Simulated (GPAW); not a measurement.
Input of a GPAW 26.7.0 run:

The input run.py:

```python
import spglib
from ase import Atoms
from ase.calculators.mixing import SumCalculator
from ase.eos import EquationOfState
from ase.io import Trajectory, read
from ase.units import GPa
from dftd3.ase import DFTD3
from gpaw import GPAW, PW

atoms = read('Si.cif')
cell, positions, numbers = spglib.find_primitive(
    (atoms.cell[:], atoms.get_scaled_positions(), atoms.numbers), symprec=1e-4)
atoms = Atoms(numbers, cell=cell, scaled_positions=positions, pbc=True)

traj = Trajectory('eos.traj', 'w')
volumes, energies = [], []
for x in [0.94, 0.96, 0.98, 1.0, 1.02, 1.04, 1.06]:
    a = atoms.copy()
    a.set_cell(atoms.cell * x**(1 / 3), scale_atoms=True)
    calc = GPAW(mode=PW(600),
                xc='RPBE',
                kpts={'size': (8, 8, 8), 'gamma': True},
                occupations={'name': 'fermi-dirac', 'width': 0.05},
                nbands=11,
                convergence={'density': 1e-05, 'energy': 1e-05},
                maxiter=150,
                txt=f'eos-{x:.2f}.txt')
    a.calc = SumCalculator([calc, DFTD3(method='rpbe', damping='d3zero')])
    energies.append(a.get_potential_energy())
    volumes.append(a.get_volume())
    p = -a.get_stress()[:3].mean() / GPa
    calc.write(f'eos-{x:.2f}.gpw')
    traj.write(a)
    print(f'{x:.2f} {volumes[-1]:10.4f} A^3 {energies[-1]:14.6f} eV {p:9.3f} GPa', flush=True)

v0, e0, B = EquationOfState(volumes, energies, eos='birchmurnaghan').fit()
print(f'V0 = {v0:.4f} A^3, E0 = {e0:.6f} eV, B0 = {B / GPa:.2f} GPa')
```

The input Si.cif:

```cif
data_Si
_cell_length_a 5.44370237
_cell_length_b 5.44370237
_cell_length_c 5.44370237
_cell_angle_alpha 90.00000000
_cell_angle_beta 90.00000000
_cell_angle_gamma 90.00000000
_space_group_name_H-M_alt 'Fd-3m'
_space_group_name_Hall 'F 4d 2 3 -1d'
_space_group_IT_number 227
loop_
_space_group_symop_operation_xyz
'x,y,z'
'-y+1/4,x+1/4,z+1/4'
'-x,-y+1/2,z+1/2'
'y+3/4,-x+1/4,z+3/4'
'x,-y,-z'
'-y+1/4,-x+3/4,-z+3/4'
'-x,y+1/2,-z+1/2'
'y+3/4,x+3/4,-z+1/4'
'z,x,y'
'z+1/4,-y+1/4,x+1/4'
'z+1/2,-x,-y+1/2'
'z+3/4,y+3/4,-x+1/4'
'-z,x,-y'
'-z+3/4,-y+1/4,-x+3/4'
'-z+1/2,-x,y+1/2'
'-z+1/4,y+3/4,x+3/4'
'y,z,x'
'x+1/4,z+1/4,-y+1/4'
'-y+1/2,z+1/2,-x'
'-x+1/4,z+3/4,y+3/4'
'-y,-z,x'
'-x+3/4,-z+3/4,-y+1/4'
'y+1/2,-z+1/2,-x'
'x+3/4,-z+1/4,y+3/4'
'-x+1/4,-y+1/4,-z+1/4'
'y,-x,-z'
'x+1/4,y+3/4,-z+3/4'
'-y+1/2,x,-z+1/2'
'-x+1/4,y+1/4,z+1/4'
'y,x+1/2,z+1/2'
'x+1/4,-y+3/4,z+3/4'
'-y+1/2,-x+1/2,z'
'-z+1/4,-x+1/4,-y+1/4'
'-z,y,-x'
'-z+3/4,x+1/4,y+3/4'
'-z+1/2,-y+1/2,x'
'z+1/4,-x+1/4,y+1/4'
'z+1/2,y,x+1/2'
'z+3/4,x+1/4,-y+3/4'
'z,-y+1/2,-x+1/2'
'-y+1/4,-z+1/4,-x+1/4'
'-x,-z,y'
'y+3/4,-z+3/4,x+1/4'
'x,-z+1/2,-y+1/2'
'y+1/4,z+1/4,-x+1/4'
'x+1/2,z+1/2,y'
'-y+3/4,z+3/4,x+1/4'
'-x+1/2,z,-y+1/2'
'x,y+1/2,z+1/2'
[... 70 lines left out ...]
'x+1/4,-z+1/4,y+1/4'
'-x+3/4,-y+1/4,-z+3/4'
'y+1/2,-x,-z+1/2'
'x+3/4,y+3/4,-z+1/4'
'-y,x,-z'
'-x+3/4,y+1/4,z+3/4'
'y+1/2,x+1/2,z'
'x+3/4,-y+3/4,z+1/4'
'-y,-x+1/2,z+1/2'
'-z+3/4,-x+1/4,-y+3/4'
'-z+1/2,y,-x+1/2'
'-z+1/4,x+1/4,y+1/4'
'-z,-y+1/2,x+1/2'
'z+3/4,-x+1/4,y+3/4'
'z,y,x'
'z+1/4,x+1/4,-y+1/4'
'z+1/2,-y+1/2,-x'
'-y+3/4,-z+1/4,-x+3/4'
'-x+1/2,-z,y+1/2'
'y+1/4,-z+3/4,x+3/4'
'x+1/2,-z+1/2,-y'
'y+3/4,z+1/4,-x+3/4'
'x,z+1/2,y+1/2'
'-y+1/4,z+3/4,x+3/4'
'-x,z,-y'
'x+1/2,y+1/2,z'
'-y+3/4,x+3/4,z+1/4'
'-x+1/2,-y,z+1/2'
'y+1/4,-x+3/4,z+3/4'
'x+1/2,-y+1/2,-z'
'-y+3/4,-x+1/4,-z+3/4'
'-x+1/2,y,-z+1/2'
'y+1/4,x+1/4,-z+1/4'
'z+1/2,x+1/2,y'
'z+3/4,-y+3/4,x+1/4'
'z,-x+1/2,-y+1/2'
'z+1/4,y+1/4,-x+1/4'
'-z+1/2,x+1/2,-y'
'-z+1/4,-y+3/4,-x+3/4'
'-z,-x+1/2,y+1/2'
'-z+3/4,y+1/4,x+3/4'
'y+1/2,z+1/2,x'
'x+3/4,z+3/4,-y+1/4'
'-y,z,-x'
'-x+3/4,z+1/4,y+3/4'
'-y+1/2,-z+1/2,x'
'-x+1/4,-z+1/4,-y+1/4'
'y,-z,-x'
'x+1/4,-z+3/4,y+3/4'
'-x+3/4,-y+3/4,-z+1/4'
'y+1/2,-x+1/2,-z'
'x+3/4,y+1/4,-z+3/4'
'-y,x+1/2,-z+1/2'
'-x+3/4,y+3/4,z+1/4'
'y+1/2,x,z+1/2'
'x+3/4,-y+1/4,z+3/4'
'-y,-x,z'
'-z+3/4,-x+3/4,-y+1/4'
'-z+1/2,y+1/2,-x'
'-z+1/4,x+3/4,y+3/4'
'-z,-y,x'
'z+3/4,-x+3/4,y+1/4'
'z,y+1/2,x+1/2'
'z+1/4,x+3/4,-y+3/4'
'z+1/2,-y,-x+1/2'
'-y+3/4,-z+3/4,-x+1/4'
'-x+1/2,-z+1/2,y'
'y+1/4,-z+1/4,x+1/4'
'x+1/2,-z,-y+1/2'
'y+3/4,z+3/4,-x+1/4'
'x,z,y'
'-y+1/4,z+1/4,x+1/4'
'-x,z+1/2,-y+1/2'
loop_
_atom_site_label
_atom_site_type_symbol
_atom_site_symmetry_multiplicity
_atom_site_Wyckoff_symbol
_atom_site_fract_x
_atom_site_fract_y
_atom_site_fract_z
_atom_site_occupancy
Si1 Si 8 a 0.5000000000 0.0000000000 0.5000000000 1
```

Potentials or basis: the program's PAW data sets (release 1.2.1) made for this functional, pw.

Run with:

```bash
$ OMP_NUM_THREADS=1 python run.py
```

(1) Estimate the equilibrium volume.

(2) What does it give for the bulk modulus?

Results:

(1) 20.48 Å³/atom.

(2) 87 GPa.

The RPBE+D3 equation of state behind this (2 atoms in its input) took 45 s on one thread of Intel Xeon Platinum 8488C (Sapphire Rapids). The host was shared with other jobs.
